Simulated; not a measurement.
# Ionisation of Tl⁺: one atom, several choices of exchange strength α

How much does the choice of exchange strength α matter for taking an electron from Tl⁺? Both Tl⁺ ([Hg]) and Tl²⁺ ([Xe] 4f14 5d10 6s1) are run for each choice.

The numbers are computed with a radial shooting solver on a logarithmic mesh, Libxc functionals (scalar-relativistic Kohn-Sham, spin-polarised, spherical densities, finite nucleus; open shells are filled with parallel spins first), except any that are marked as measured or tabulated.

**1. Starting point**

| Quantity | Value |
| --- | --- |
| element | thallium (Z = 81) |
| charge | +1 |
| electrons | 80 |
| configuration | [Hg] |
| ion | Tl²⁺, [Xe] 4f14 5d10 6s1 |
| choices | α = 0.626; α = 0.66; α = 0.667; α = 0.757; α = 0.799; α = 0.812; α = 0.817; α = 1.003 |

The outer shells:

Tl⁺
```
[Xe] core
4f [↑↓][↑↓][↑↓][↑↓][↑↓][↑↓][↑↓]
5d [↑↓][↑↓][↑↓][↑↓][↑↓]
6s [↑↓]
```

Tl²⁺
```
[Xe] core
4f [↑↓][↑↓][↑↓][↑↓][↑↓][↑↓][↑↓]
5d [↑↓][↑↓][↑↓][↑↓][↑↓]
6s [↑ ]
```

**2. α = 0.626: Tl⁺**

The run's settings:

```text
Z 81
configuration [Hg]
relativity scalar-relativistic
functional xalpha 0.626
spin polarised
nucleus finite rms 5.4759 fm
c 137.035999084
```

**3. α = 0.626: Tl²⁺**

Changes since step 2:

```diff
@@ -1,3 +1,3 @@
 Z 81
-configuration [Hg]
+configuration [Xe] 4f14 5d10 6s1
 relativity scalar-relativistic
```

**4. α = 0.66: Tl⁺**

The run's settings:

```text
Z 81
configuration [Hg]
relativity scalar-relativistic
functional xalpha 0.66
spin polarised
nucleus finite rms 5.4759 fm
c 137.035999084
```

**5. α = 0.66: Tl²⁺**

Changes since step 4:

```diff
@@ -1,3 +1,3 @@
 Z 81
-configuration [Hg]
+configuration [Xe] 4f14 5d10 6s1
 relativity scalar-relativistic
```

**6. α = 0.667: Tl⁺**

The run's settings:

```text
Z 81
configuration [Hg]
relativity scalar-relativistic
functional xalpha 0.667
spin polarised
nucleus finite rms 5.4759 fm
c 137.035999084
```

**7. α = 0.667: Tl²⁺**

Changes since step 6:

```diff
@@ -1,3 +1,3 @@
 Z 81
-configuration [Hg]
+configuration [Xe] 4f14 5d10 6s1
 relativity scalar-relativistic
```

**8. α = 0.757: Tl⁺**

The run's settings:

```text
Z 81
configuration [Hg]
relativity scalar-relativistic
functional xalpha 0.757
spin polarised
nucleus finite rms 5.4759 fm
c 137.035999084
```

**9. α = 0.757: Tl²⁺**

Changes since step 8:

```diff
@@ -1,3 +1,3 @@
 Z 81
-configuration [Hg]
+configuration [Xe] 4f14 5d10 6s1
 relativity scalar-relativistic
```

**10. α = 0.799: Tl⁺**

The run's settings:

```text
Z 81
configuration [Hg]
relativity scalar-relativistic
functional xalpha 0.799
spin polarised
nucleus finite rms 5.4759 fm
c 137.035999084
```

**11. α = 0.799: Tl²⁺**

Changes since step 10:

```diff
@@ -1,3 +1,3 @@
 Z 81
-configuration [Hg]
+configuration [Xe] 4f14 5d10 6s1
 relativity scalar-relativistic
```

**12. α = 0.812: Tl⁺**

The run's settings:

```text
Z 81
configuration [Hg]
relativity scalar-relativistic
functional xalpha 0.812
spin polarised
nucleus finite rms 5.4759 fm
c 137.035999084
```

**13. α = 0.812: Tl²⁺**

Changes since step 12:

```diff
@@ -1,3 +1,3 @@
 Z 81
-configuration [Hg]
+configuration [Xe] 4f14 5d10 6s1
 relativity scalar-relativistic
```

**14. α = 0.817: Tl⁺**

The run's settings:

```text
Z 81
configuration [Hg]
relativity scalar-relativistic
functional xalpha 0.817
spin polarised
nucleus finite rms 5.4759 fm
c 137.035999084
```

**15. α = 0.817: Tl²⁺**

Changes since step 14:

```diff
@@ -1,3 +1,3 @@
 Z 81
-configuration [Hg]
+configuration [Xe] 4f14 5d10 6s1
 relativity scalar-relativistic
```

**16. α = 1.003: Tl⁺**

The run's settings:

```text
Z 81
configuration [Hg]
relativity scalar-relativistic
functional xalpha 1.003
spin polarised
nucleus finite rms 5.4759 fm
c 137.035999084
```

**17. α = 1.003: Tl²⁺**

Changes since step 16:

```diff
@@ -1,3 +1,3 @@
 Z 81
-configuration [Hg]
+configuration [Xe] 4f14 5d10 6s1
 relativity scalar-relativistic
```

What does the calculation give? Wanted: for each run, exchange strength α; E(Tl⁺); Δ-SCF; −ε(HOMO); <r> HOMO; error.

**Answer**, as computed:

```tsv
exchange strength α	E(Tl⁺) (hartree)	Δ-SCF (eV)	−ε(HOMO) (eV)	<r> HOMO (bohr)	error (eV)
α = 0.626	-20199.0931	19.199	15.019	2.422	-1.23
α = 0.66	-20217.4786	19.548	15.368	2.406	-0.88
α = 0.667	-20221.2660	19.620	15.440	2.403	-0.81
α = 0.757	-20270.0274	20.556	16.382	2.362	+0.13
α = 0.799	-20292.8246	20.999	16.830	2.344	+0.57
α = 0.812	-20299.8863	21.137	16.970	2.338	+0.71
α = 0.817	-20302.6030	21.190	17.023	2.336	+0.76
α = 1.003	-20403.9326	23.208	19.076	2.258	+2.78
```

The NIST Atomic Spectra Database lists 20.428 eV (measured). Nearest is α = 0.757 (+0.13 eV off), farthest α = 1.003 (+2.78 eV). The ionisation energies span 4.01 eV, the total energies of Tl⁺ 5574 eV: most of the change in the total cancels in the difference. α = 2/3 is LDA exchange; there is no correlation term. The tabulated value is met near α = 0.74.

**Sources of the measured values.**

From NIST Atomic Spectra Database: ionisation energy of Tl⁺ 20.4283 eV.

Timing: 16 timed runs behind this took 0.34 to 0.36 s of wall time each (median 0.35 s), on one thread (processor not recorded).
